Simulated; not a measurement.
# DyRuC: a trial structure relaxed

Where does this trial cell of DyRuC go when cell and atoms are let free?

Computed with an electronic-structure code (DFT PBE, scalar-relativistic, plane waves, PAW; 4f electrons in the core of a trivalent norm-conserving potential, unless a step's input says otherwise).

### Step 1. The structure to begin with

Symmetry: P-6m2, No. 187, hexagonal system. Conventional cell: a = 3.837 Å, b = 3.837 Å, c = 3.715 Å, α = 90.00°, β = 90.00°, γ = 120.00°. Dy (site symmetry -6m2) has 6 Ru at 2.89 Å and 6 C at 2.89 Å in its first shell of neighbours. Ru (site symmetry -6m2) is surrounded by 3 C at 2.22 Å. Around C (site symmetry -6m2) lie 3 Ru at 2.22 Å and 6 Dy at 2.89 Å.

Coordinates:

```cif
data_structure
_symmetry_space_group_name_H-M 'P-6m2'
_symmetry_Int_Tables_number 187
_cell_length_a 3.8370
_cell_length_b 3.8370
_cell_length_c 3.7147
_cell_angle_alpha 90.000
_cell_angle_beta 90.000
_cell_angle_gamma 120.000
_cell_volume 47.36
loop_
_atom_site_label
_atom_site_type_symbol
_atom_site_symmetry_multiplicity
_atom_site_Wyckoff_symbol
_atom_site_fract_x
_atom_site_fract_y
_atom_site_fract_z
_atom_site_occupancy
Dy1 Dy 1 b 0.00000 0.00000 0.50000 1
Ru1 Ru 1 c 0.33333 0.66667 0.00000 1
C1 C 1 e 0.66667 0.33333 0.00000 1
```

A structure generator made this guess: species swapped into a database cell of TmNiAs (P-6m2, No. 187), with Dy on the Tm sites, Ru on the Ni sites and C on the As sites. The dimensions are guesses.

### Step 2. Probe: one point on a coarse mesh

File input.yaml:

```yaml
crystal:
  lattice:
    - [3.83695704, 0.0, 0.0]
    - [-1.91847852, 3.32290227, 0.0]
    - [0.0, 0.0, 3.71472025]
  atoms:
    - { symbol: Dy, position: [0.0, 0.0, 0.5] }
    - { symbol: Ru, position: [0.33333333, 0.66666667, 0.0] }
    - { symbol: C, position: [0.66666667, 0.33333333, 0.0] }
basis:
  ecutwfc: 630
kpoints:
  mp_grid: { grid: [6, 6, 6] }
hamiltonian:
  xc: pbe
  pseudopotentials:
    kind: paw
    paw: { Dy: "pseudopotentials/pbe/nc/lanthanide_3plus/Dy.nc.paw" }
scf:
  occupations: { method: gaussian, width: 0.1 }
  lower_state_search: "off"
output:
  forces: true
  stress: true
  eigenvalues: true
```

The run is started by

```
dft run input.yaml --threads 1 --pin off --max-ram 2560MiB --backend cpu --events-out ev --progress --plain --runs-dir out
```

Standard output (excerpt; [...] marks lines left out):

```text
Warning: RAYON_NUM_THREADS=1 ignored (pool sized by the plan → 1); use --threads N
Dy: read from a norm-conserving record beside PAW files; such a site has no one-centre terms, and under a hybrid no exact exchange with its core (scaled_semilocal), whatever hamiltonian.pseudopotentials.frozen_core_exchange says
[...]
Pseudopotentials: kind: paw
Pseudopotential: Dy, nc, valence charge 11, recommended cutoff 625.861884 eV (normal), <dir>
Pseudopotential: Ru, paw, valence charge 16, recommended cutoff 420 eV (normal), Ru.paw
Pseudopotential: C, paw, valence charge 4, recommended cutoff 420 eV (normal), C.paw
Functional definition: PBE
[...]
Crystal: 3 atoms, lattice volume = 47.362 Å³
Basis set: ecut = 630 eV, 1725 PW (Γ), exchange–correlation on 64×64×64 points (8 copies of the dense FFT grid, shifted against one another)
Bands: 20, of which v1, the nominal top of the filled ones, is band 16 counted from 1 (15 counted from 0)
Symmetry: 12 space group operations
Space group: P-6m2 (ITA 187), of the structure as read, at distance tolerance 3.6e-5 Å
k-points: 28 of 216 (time reversal used)
[...]
SCF iter   1: F=—  HF=-7313.348252 eV  |F-HF|=—  |Δ(HF+E_count)|=         —  Δρ=1.70e-1  dr2=2.27e1  ethr=3.10e-3  ⟨swp⟩=5.8  Hψ=2564  notcnv=0
[...]
SCF iter   9: F=-7310.288051 eV  HF=-7310.288051 eV  |F-HF|=3.84e-9  |Δ(HF+E_count)|=   7.39e-9  Δρ=4.19e-6  dr2=8.51e-9  ethr=3.23e-10  ⟨swp⟩=9.5  Hψ=3106  notcnv=0
[...]
SCF converged after 9 iterations
Free energy (F): -7310.288051 eV
[...]
E sigma→0 (E₀):  -7310.278864 eV
Entropy (-TS):   -0.018375 eV (-6.125 meV/atom)
Fermi energy:    15.102545 eV
[...]
--- Forces (eV/Å), atoms counted from 1 ---
  atom   1  Dy     0.00000000    -0.00000000     0.00000000
  atom   2  Ru     0.00000000     0.00000000     0.00000000
  atom   3  C      0.00000000    -0.00000000     0.00000000
[...]
--- Stress (GPa, compression-positive) ---
      -15.415669      -0.000000       0.000000
       -0.000000     -15.415669       0.000000
        0.000000       0.000000       8.293219
  P = ⅓ Tr σ = -7.5127 GPa (-75.127 kbar)
--- Band table (eV; the first three rows and the last of 28) ---
  k-point 0: bands = ["-57.2271", "-31.9961", "-27.3550", "-27.3550", "-27.1111", "-7.7547", "-7.7472", "-7.7472", "3.7139", "10.4892", "10.4892", "11.1729", "13.4532", "13.4532", "14.2436", "15.6057", "16.4456", "16.4456", "18.8310", "19.8331"]
[...]
```

It took 6.6 s on 1 thread of Intel Xeon at 2.70GHz, shared host; peak memory 0.37 GiB.

From the probe: pressure -7.5 GPa, largest force 0.00 eV/Å, gap on this mesh none (metal). A cheap, loose relaxation comes first.

### Step 3. Rough relaxation on the coarse mesh

Changes to input.yaml since step 2:

```diff
@@ -25 +25,6 @@
   eigenvalues: true
+relax:
+  adjacent_minimum: "off"
+  f_tol: 0.04
+  max_steps: 70
+  cell: { stress_tol: 0.4 }
```

The run is started by

```
dft run input.yaml --threads 1 --pin off --max-ram 2560MiB --backend cpu --events-out ev --progress --plain --runs-dir out
```

Standard output:

```text
Warning: RAYON_NUM_THREADS=1 ignored (pool sized by the plan → 1); use --threads N
Dy: read from a norm-conserving record beside PAW files; such a site has no one-centre terms, and under a hybrid no exact exchange with its core (scaled_semilocal), whatever hamiltonian.pseudopotentials.frozen_core_exchange says
Engine: dft, x86_64-unknown-linux-gnu
[... 5 set-up lines as earlier in the session ...]
  parameter kappa = 0.804
  parameter beta = 0.06672455060314922
  exchange = pbe_x(kappa = kappa, mu = beta*pi^2/3)
  correlation = pbe_c(beta = beta)
Crystal: 3 atoms, lattice volume = 47.362 Å³
Basis set: ecut = 630 eV, 1725 PW (Γ), exchange–correlation on 64×64×64 points (8 copies of the dense FFT grid, shifted against one another)
Bands: 20, of which v1, the nominal top of the filled ones, is band 16 counted from 1 (15 counted from 0)
[... 2 set-up lines as earlier in the session ...]
k-points: 28 of 216 (time reversal used)
Non-local potential: Dy, projectors of the file, l = 0: 2, l = 1: 2, l = 2: 2, l = 3: 1
Non-local potential: Ru, projectors of the file, l = 0: 3, l = 1: 2, l = 2: 2, l = 3: 1
Non-local potential: C, projectors of the file, l = 0: 2, l = 1: 2, l = 2: 1
PAW form: soft (Blöchl's): semilocal exchange-correlation on the pseudo side does not see the compensation charge
PAW one-centre angular grid: Ru, 590 points (default); XC on 64 Gauss nodes
PAW one-centre angular grid: C, 110 points (default); XC on 64 Gauss nodes
Initial density: superposition of atomic densities (chi_scale 0.1, normalization cell, long waves kept (reshape's long-wave potential 0.00 eV rms))
Initial wavefunctions: pseudopotential atomic-orbital guess
Functional: x = pbe(κ = 0.804, μ = 0.2195149727645171), c = pbe(β = 0.06672455060314922)
SCF iter   1: F=—  HF=-7313.348252 eV  |F-HF|=—  |Δ(HF+E_count)|=         —  Δρ=1.70e-1  dr2=2.27e1  ethr=3.10e-3  ⟨swp⟩=5.8  Hψ=2564  notcnv=0
preconditioner: auto → Kerker (q_TF=auto, 2.542 Å⁻¹)  [metal: Δε(μ)=0.042 eV  Ē_g=6.049 eV  σ=0.100 eV  W_gap=0.23  n_scr=20 (ndim 8)  ℏωp=20.9 eV  f_vac=0.000  D(μ)=3.24/eV (n_scr^D=28)]
SCF iter   2: F=—  HF=-7310.699377 eV  |F-HF|=—  |Δ(HF+E_count)|=    2.65e0  Δρ=6.47e-2  dr2=3.16e0  ethr=3.10e-3  ⟨swp⟩=3.0  Hψ=1427  notcnv=0  defer=4
SCF iter   3: F=—  HF=-7310.283898 eV  |F-HF|=—  |Δ(HF+E_count)|=   4.15e-1  Δρ=9.68e-3  dr2=2.37e-2  ethr=3.10e-3  ⟨swp⟩=3.3  Hψ=1160  notcnv=0  defer=4
SCF iter   4: F=—  HF=-7310.287582 eV  |F-HF|=—  |Δ(HF+E_count)|=   3.68e-3  Δρ=3.13e-3  dr2=3.25e-3  ethr=7.64e-5  ⟨swp⟩=2.6  Hψ=1104  notcnv=0  defer=5
SCF iter   5: F=—  HF=-7310.288012 eV  |F-HF|=—  |Δ(HF+E_count)|=   4.30e-4  Δρ=9.14e-4  dr2=3.34e-4  ethr=1.05e-5  ⟨swp⟩=2.7  Hψ=1034  notcnv=0  defer=5
SCF iter   6: F=—  HF=-7310.288061 eV  |F-HF|=—  |Δ(HF+E_count)|=   4.89e-5  Δρ=4.50e-4  dr2=1.15e-4  ethr=1.08e-6  ⟨swp⟩=2.8  Hψ=1025  notcnv=0  defer=5
SCF iter   7: F=—  HF=-7310.288047 eV  |F-HF|=—  |Δ(HF+E_count)|=   1.45e-5  Δρ=6.06e-5  dr2=2.33e-6  ethr=3.70e-7  ⟨swp⟩=2.7  Hψ=907  notcnv=0  defer=5
SCF iter   8: F=—  HF=-7310.288051 eV  |F-HF|=—  |Δ(HF+E_count)|=   4.45e-6  Δρ=1.99e-5  dr2=3.08e-7  ethr=7.52e-9  ⟨swp⟩=3.2  Hψ=1091  notcnv=0  defer=5
SCF iter   9: F=-7310.288051 eV  HF=-7310.288051 eV  |F-HF|=3.75e-9  |Δ(HF+E_count)|=   6.76e-9  Δρ=4.19e-6  dr2=8.41e-9  ethr=3.23e-10  ⟨swp⟩=9.5  Hψ=3115  notcnv=0
SCF 1 converged in 9 iterations: F = -7310.288051 eV  dr2 = 8.41e-9
relax step   1: F+E_penalty+E_count = -7310.28805109 eV  Δ(F+E_penalty+E_count) = +0.000e0 eV  max|allowed force component| = 1.480e-16 eV/Å  Δτ_max = 0.0000 Å  P = -7.513 GPa  Ω = 47.362 Å³  (9 SCF iters, dr2 threshold 1.00e-7 eV, accepted)
Crystal: 3 atoms, lattice volume = 45.735 Å³
Basis set: ecut = 630 eV, 1629 PW (Γ), exchange–correlation on 64×64×64 points (8 copies of the dense FFT grid, shifted against one another)
Initial density: handed on by an earlier stage of this run
Initial wavefunctions: those handed on with the density
iter 1 solved again at ethr=5.62e-4 eV; its pass at ethr=3.10e-3 eV (dr2=1.74e-1 eV) is discarded
SCF iter   1: F=—  HF=-7310.677859 eV  |F-HF|=—  |Δ(HF+E_count)|=         —  Δρ=1.66e-2  dr2=1.72e-1  ethr=5.62e-4  ⟨swp⟩=1.1  Hψ=4108  notcnv=0
preconditioner: auto → Kerker (q_TF=auto, 2.557 Å⁻¹)  [metal: Δε(μ)=0.047 eV  Ē_g=11.997 eV  σ=0.100 eV  W_gap=0.25  n_scr=20 (ndim 8)  ℏωp=25.2 eV  f_vac=0.000  D(μ)=2.86/eV (n_scr^D=22)]
SCF iter   2: F=—  HF=-7310.655723 eV  |F-HF|=—  |Δ(HF+E_count)|=   2.21e-2  Δρ=7.35e-3  dr2=3.45e-2  ethr=5.55e-4  ⟨swp⟩=1.7  Hψ=622  notcnv=0
SCF iter   3: F=—  HF=-7310.650808 eV  |F-HF|=—  |Δ(HF+E_count)|=   4.91e-3  Δρ=1.40e-3  dr2=6.83e-4  ethr=1.11e-4  ⟨swp⟩=2.6  Hψ=828  notcnv=0
SCF iter   4: F=—  HF=-7310.650812 eV  |F-HF|=—  |Δ(HF+E_count)|=   3.08e-6  Δρ=5.25e-4  dr2=1.61e-4  ethr=2.20e-6  ⟨swp⟩=3.0  Hψ=1117  notcnv=0
SCF iter   5: F=—  HF=-7310.650789 eV  |F-HF|=—  |Δ(HF+E_count)|=   2.30e-5  Δρ=1.17e-4  dr2=6.71e-6  ethr=5.20e-7  ⟨swp⟩=2.5  Hψ=847  notcnv=0
SCF iter   6: F=—  HF=-7310.650789 eV  |F-HF|=—  |Δ(HF+E_count)|=   2.85e-7  Δρ=3.12e-5  dr2=5.77e-7  ethr=2.16e-8  ⟨swp⟩=2.8  Hψ=1053  notcnv=0
SCF iter   7: F=-7310.650789 eV  HF=-7310.650789 eV  |F-HF|=6.61e-8  |Δ(HF+E_count)|=   7.18e-8  Δρ=1.15e-5  dr2=9.19e-8  ethr=9.68e-10  ⟨swp⟩=8.6  Hψ=2839  notcnv=0
SCF 2 converged in 7 iterations: F = -7310.650789 eV  dr2 = 9.19e-8
relax step   2: F+E_penalty+E_count = -7310.65078881 eV  Δ(F+E_penalty+E_count) = -3.627e-1 eV  max|allowed force component| = 8.018e-17 eV/Å  Δτ_max = 0.0000 Å  P = -0.639 GPa  Ω = 45.735 Å³  energy of the carried Pulay correction = +7.871e-4 eV  (7 SCF iters, dr2 threshold 3.00e-7 eV, accepted)
Crystal: 3 atoms, lattice volume = 46.239 Å³
Basis set: ecut = 630 eV, 1655 PW (Γ), exchange–correlation on 64×64×64 points (8 copies of the dense FFT grid, shifted against one another)
iter 1 solved again at ethr=8.70e-5 eV; its pass at ethr=3.10e-3 eV (dr2=2.70e-2 eV) is discarded
SCF iter   1: F=—  HF=-7310.777131 eV  |F-HF|=—  |Δ(HF+E_count)|=         —  Δρ=7.64e-3  dr2=2.62e-2  ethr=8.70e-5  ⟨swp⟩=2.6  Hψ=4117  notcnv=0
preconditioner: auto → Kerker (q_TF=auto, 2.552 Å⁻¹)  [metal: Δε(μ)=0.094 eV  Ē_g=12.005 eV  σ=0.100 eV  W_gap=0.48  n_scr=20 (ndim 8)  ℏωp=25.0 eV  f_vac=0.000  D(μ)=3.47/eV (n_scr^D=40)]
SCF iter   2: F=—  HF=-7310.772890 eV  |F-HF|=—  |Δ(HF+E_count)|=   4.24e-3  Δρ=3.67e-3  dr2=7.15e-3  ethr=8.44e-5  ⟨swp⟩=1.1  Hψ=576  notcnv=0
SCF iter   3: F=—  HF=-7310.771773 eV  |F-HF|=—  |Δ(HF+E_count)|=   1.12e-3  Δρ=1.03e-3  dr2=4.48e-4  ethr=2.31e-5  ⟨swp⟩=2.4  Hψ=946  notcnv=0
SCF iter   4: F=—  HF=-7310.771701 eV  |F-HF|=—  |Δ(HF+E_count)|=   7.27e-5  Δρ=5.05e-4  dr2=1.41e-4  ethr=1.45e-6  ⟨swp⟩=3.1  Hψ=1065  notcnv=0
SCF iter   5: F=—  HF=-7310.771662 eV  |F-HF|=—  |Δ(HF+E_count)|=   3.87e-5  Δρ=1.54e-4  dr2=1.10e-5  ethr=4.56e-7  ⟨swp⟩=2.2  Hψ=766  notcnv=0
SCF iter   6: F=—  HF=-7310.771660 eV  |F-HF|=—  |Δ(HF+E_count)|=   2.50e-6  Δρ=3.42e-5  dr2=3.32e-7  ethr=3.54e-8  ⟨swp⟩=3.0  Hψ=1167  notcnv=0
SCF iter   7: F=-7310.771660 eV  HF=-7310.771660 eV  |F-HF|=3.23e-9  |Δ(HF+E_count)|=   4.08e-9  Δρ=6.03e-6  dr2=9.31e-9  ethr=9.68e-10  ⟨swp⟩=8.6  Hψ=2865  notcnv=0
SCF 3 converged in 7 iterations: F = -7310.771660 eV  dr2 = 9.31e-9
relax step   3: F+E_penalty+E_count = -7310.77165954 eV  Δ(F+E_penalty+E_count) = -1.209e-1 eV  max|allowed force component| = 7.401e-17 eV/Å  Δτ_max = 0.0000 Å  P = -0.844 GPa  Ω = 46.239 Å³  energy of the carried Pulay correction = +5.042e-4 eV  (7 SCF iters, dr2 threshold 3.00e-7 eV, accepted)
[... 12 lines left out ...]
relax step   4: F+E_penalty+E_count = -7310.82994530 eV  Δ(F+E_penalty+E_count) = -5.829e-2 eV  max|allowed force component| = 1.912e-16 eV/Å  Δτ_max = 0.0000 Å  P = +1.369 GPa  Ω = 46.013 Å³  energy of the carried Pulay correction = +5.948e-4 eV  (7 SCF iters, dr2 threshold 3.00e-7 eV, accepted)
[... 11 lines left out ...]
relax step   5: F+E_penalty+E_count = -7310.84396072 eV  Δ(F+E_penalty+E_count) = -1.402e-2 eV  max|allowed force component| = 1.912e-16 eV/Å  Δτ_max = 0.0000 Å  P = -1.193 GPa  Ω = 47.117 Å³  energy of the carried Pulay correction = +1.441e-5 eV  (6 SCF iters, dr2 threshold 3.00e-7 eV, accepted)
[... 10 lines left out ...]
relax step   6: F+E_penalty+E_count = -7310.84567282 eV  Δ(F+E_penalty+E_count) = -1.712e-3 eV  max|allowed force component| = 1.234e-16 eV/Å  Δτ_max = 0.0000 Å  P = +0.264 GPa  Ω = 46.671 Å³  energy of the carried Pulay correction = +2.397e-4 eV  (6 SCF iters, dr2 threshold 3.00e-7 eV, accepted)
[... 12 lines left out ...]
relax step   7: F+E_penalty+E_count = -7310.86413909 eV  Δ(F+E_penalty+E_count) = -1.847e-2 eV  max|allowed force component| = 8.635e-17 eV/Å  Δτ_max = 0.0000 Å  P = +0.694 GPa  Ω = 46.671 Å³  stress off target by 1.21e0 GPa  SCF on the basis re-selected at this cell (its energy is not comparable with the rows above)  (6 SCF iters)
[... 12 lines left out ...]
relax step   8: F+E_penalty+E_count = -7310.86652670 eV  Δ(F+E_penalty+E_count) = -2.388e-3 eV  max|allowed force component| = 8.635e-17 eV/Å  Δτ_max = 0.0000 Å  P = -0.017 GPa  Ω = 47.001 Å³  energy of the carried Pulay correction = -1.795e-4 eV  (6 SCF iters, dr2 threshold 3.00e-7 eV, accepted)
[... 15 lines left out ...]
relax step   9: F+E_penalty+E_count = -7310.86737234 eV  Δ(F+E_penalty+E_count) = -8.456e-4 eV  max|allowed force component| = 6.823e-17 eV/Å  Δτ_max = 0.0000 Å  P = -0.149 GPa  Ω = 47.189 Å³  energy of the carried Pulay correction = -2.884e-4 eV  (10 SCF iters, accepted)
Basis set: ecut = 630 eV, 1693 PW (Γ), exchange–correlation on 60×60×80 points (8 copies of the dense FFT grid, shifted against one another)
iter 1 solved again at ethr=5.86e-8 eV; its pass at ethr=3.10e-3 eV (dr2=1.82e-5 eV) is discarded
SCF iter   1: F=—  HF=-7310.867778 eV  |F-HF|=—  |Δ(HF+E_count)|=         —  Δρ=1.78e-4  dr2=3.96e-7  ethr=5.86e-8  ⟨swp⟩=5.8  Hψ=4953  notcnv=0
preconditioner: auto → Kerker (q_TF=auto, 2.544 Å⁻¹)  [metal: Δε(μ)=0.053 eV  Ē_g=12.061 eV  σ=0.100 eV  W_gap=0.29  n_scr=20 (ndim 8)  ℏωp=24.8 eV  f_vac=0.000  D(μ)=3.67/eV (n_scr^D=40)]
SCF iter   2: F=—  HF=-7310.867838 eV  |F-HF|=—  |Δ(HF+E_count)|=   6.02e-5  Δρ=9.07e-5  dr2=1.08e-7  ethr=1.28e-9  ⟨swp⟩=2.5  Hψ=862  notcnv=0
iter 3 did not close the SCF: its close was put off for the readings that it lacked (scf_convergence_deferred on its scf_iter line)
SCF iter   3: F=-7310.867856 eV  HF=-7310.867856 eV  |F-HF|=2.05e-9  |Δ(HF+E_count)|=   1.85e-5  Δρ=1.70e-6  dr2=9.72e-10  ethr=3.48e-10  ⟨swp⟩=2.5  Hψ=968  notcnv=0
iter 4 did not close the SCF: its close was put off for the readings that it lacked (scf_convergence_deferred on its scf_iter line)
SCF iter   4: F=-7310.867856 eV  HF=-7310.867856 eV  |F-HF|=8.49e-10  |Δ(HF+E_count)|=   1.52e-9  Δρ=8.59e-7  dr2=1.39e-10  ethr=3.14e-12  ⟨swp⟩=3.2  Hψ=1110  notcnv=0
iter 5 did not close the SCF: its close was put off for the readings that it lacked (scf_convergence_deferred on its scf_iter line)
SCF iter   5: F=-7310.867856 eV  HF=-7310.867856 eV  |F-HF|=2.73e-12  |Δ(HF+E_count)|=  9.24e-10  Δρ=8.20e-8  dr2=2.30e-12  ethr=1.00e-12  ⟨swp⟩=2.2  Hψ=855  notcnv=0
SCF iter   6: F=-7310.867856 eV  HF=-7310.867856 eV  |F-HF|=9.09e-13  |Δ(HF+E_count)|=  3.64e-12  Δρ=2.31e-8  dr2=4.57e-13  ethr=1.00e-12  ⟨swp⟩=4.3  Hψ=2167  notcnv=0
SCF 10 converged in 6 iterations: F = -7310.867856 eV  dr2 = 4.57e-13
relax step  10: F+E_penalty+E_count = -7310.86785642 eV  Δ(F+E_penalty+E_count) = -4.841e-4 eV  max|allowed force component| = 9.560e-17 eV/Å  Δτ_max = 0.0000 Å  P = -0.132 GPa  Ω = 47.189 Å³  stress off target by 1.60e-1 GPa  SCF on the basis re-selected at this cell (its energy is not comparable with the rows above)  (6 SCF iters)
basis re-selected at this cell: Δ(F+E_penalty+E_count) = -4.841e-4 eV, ΔP = +0.018 GPa vs the last step (what re-selecting the basis moved, of the pressure what is left beyond the Pulay correction that the steps carried, after the strain that the cell walked since its last selection, with what the two solves' SCF thresholds leave and, on support functions, any second-order correction that the steps lacked; it is no measure of the basis error at this ecutwfc). The dense FFT grid was sized anew with the basis: this SCF ran on 30×30×40 points, the steps before it on 30×30×36, so part of this shift can come from that change (see relax.cell in the input reference). This SCF's stress stands 1.60e-1 GPa from its target on what of the cell is left free (relax.cell.stress_tol is 4.00e-1 GPa) and its largest allowed force component is 9.56e-17 eV/Å (relax.f_tol is 4.00e-2 eV/Å): within both
SCF converged after 6 iterations
Free energy (F): -7310.867856 eV
Harris-Foulkes:  -7310.867856 eV  (|F-HF|=9.09e-13)
Internal energy: -7310.849486 eV  (E = F + TS)
E sigma→0 (E₀):  -7310.858671 eV
Entropy (-TS):   -0.018371 eV (-6.124 meV/atom)
Fermi energy:    15.687562 eV
--- Per-component energies (eV) ---
  E_band       = -220.435501
  E_kinetic    = 891.085800
  E_local      = -2404.178817  (includes V_loc(G=0)·N_el)
  E_nonlocal   = 394.305270
  E_hartree    = 813.481430
  E_xc         = -536.929332
  E_vxc        = -500.429033  (∫ρ·V_xc dr)
  E_paw        = -3559.687667  (= ΣΔE_a)
  E_vpaw       = -228.181651  (= ΣTr[D̂ρ^β])
  E_aug_tail   = 0.000074  (compensation charges beyond the density's cutoff)
  E_ewald      = -2908.926243
  E_smearing   = -0.018371  (= −TS)
  E_closure    = -0.000000  (closes the sum)
  Σ components = -7310.867856   (vs F -7310.867856, Δ=0.00e0)
--- Forces (eV/Å), atoms counted from 1 ---
  atom   1  Dy     0.00000000     0.00000000     0.00000000
  atom   2  Ru     0.00000000    -0.00000000    -0.00000000
  atom   3  C     -0.00000000     0.00000000     0.00000000
  max |Σ_I F_I| component: 1.57e-16 eV/Å
--- Stress (GPa, compression-positive) ---
       -0.159540      -0.000000      -0.000000
        0.000000      -0.159540       0.000000
       -0.000000       0.000000      -0.075856
  P = ⅓ Tr σ = -0.1316 GPa (-1.316 kbar)
--- Band table (eV; the first three rows and the last of 28) ---
  k-point 0: bands = ["-57.3566", "-31.8426", "-27.5669", "-27.5669", "-27.0467", "-7.7086", "-7.3878", "-7.3878", "3.2110", "9.6772", "9.6772", "11.0504", "13.0160", "13.7374", "13.7374", "16.4815", "17.4041", "17.4041", "18.3095", "20.0720"]
  k-point 1: bands = ["-57.3566", "-31.8436", "-27.5669", "-27.5669", "-27.0446", "-7.7331", "-7.3877", "-7.3877", "3.3331", "9.6491", "9.6491", "10.8556", "13.1531", "13.6826", "13.6826", "16.4586", "17.5559", "17.5559", "18.4490", "20.2065"]
  k-point 2: bands = ["-57.3566", "-31.8456", "-27.5668", "-27.5668", "-27.0404", "-7.7815", "-7.3874", "-7.3874", "3.5909", "9.5960", "9.5960", "10.4405", "13.5573", "13.5573", "13.5850", "16.1049", "18.0593", "18.0593", "19.1063", "20.1380"]
  k-point 27: bands = ["-57.3519", "-31.7883", "-27.6231", "-27.6159", "-27.0380", "-7.8422", "-7.8188", "-7.6382", "4.6836", "10.7970", "10.8441", "12.5389", "12.5431", "12.8926", "13.2774", "15.1916", "15.9254", "16.2979", "19.3179", "20.0820"]
--- Relaxed structure (8 steps of the walk, 8 accepted, 2 SCFs on fresh bases) ---
  F+E_penalty+E_count = -7310.86785642 eV   max|allowed force component| = 9.560e-17 eV/Å   (the final SCF, on the basis selected at the relaxed cell)
  cell:  # Å, volume = 47.1889 Å³
    - [3.482060826376502, -1.970069739003577e-17, -8.327914028292465e-18]
    - [-1.741030413188251, 3.0155531331646865, 4.163957014146226e-18]
    - [-8.06260548607806e-18, -6.986736052853041e-33, 4.49403923619583]
  atoms:
    - { symbol: Dy, position: [7.703719777548943e-34, -1.1157159741018212e-33, 0.5] }
    - { symbol: Ru, position: [0.33333333333333326, 0.6666666666666665, -1.3807638764854074e-34] }
    - { symbol: C, position: [0.6666666666666665, 0.33333333333333326, -3.851859888774472e-34] }
```

It took 61 s on 1 thread of Intel Xeon at 2.70GHz, shared host; peak memory 0.4 GiB.

Relaxation path:

```
step  energy from step 1 (eV/cell)  largest force component (eV/Å)  pressure (GPa)  volume (Å³)
   1                        0.0000                          0.0000           -7.51        47.36
   2                       -0.3627                          0.0000           -0.64        45.74
   3                       -0.4836                          0.0000           -0.84        46.24
   4                       -0.5419                          0.0000            1.37        46.01
   5                       -0.5559                          0.0000           -1.19        47.12
   6                       -0.5576                          0.0000            0.26        46.67
   7                       -0.5761                          0.0000            0.69        46.67
   8                       -0.5785                          0.0000           -0.02        47.00
   9                       -0.5793                          0.0000           -0.15        47.19
  10                       -0.5798                          0.0000           -0.13        47.19
```

Step 1 is the start. Steps 7, 10 each repeat the geometry before them on a plane-wave basis chosen anew, so the energy can jump there without any move.

|  | before | after | change |
| --- | --- | --- | --- |
| a (Å) | 3.837 | 3.482 | -9.2 % |
| b (Å) | 3.837 | 3.482 | -9.2 % |
| c (Å) | 3.715 | 4.494 | +21.0 % |
| volume (Å³/atom) | 15.79 | 15.73 | -0.4 % |
| shortest distance (Å) | 2.215 | 2.010 | -9.2 % |
| space group (0.01 Å) | P-6m2 | P-6m2 | same |

Forces and stress were held to the start's 12 operations: a distortion of lower symmetry was not tested.

[end of part 1 of 2]
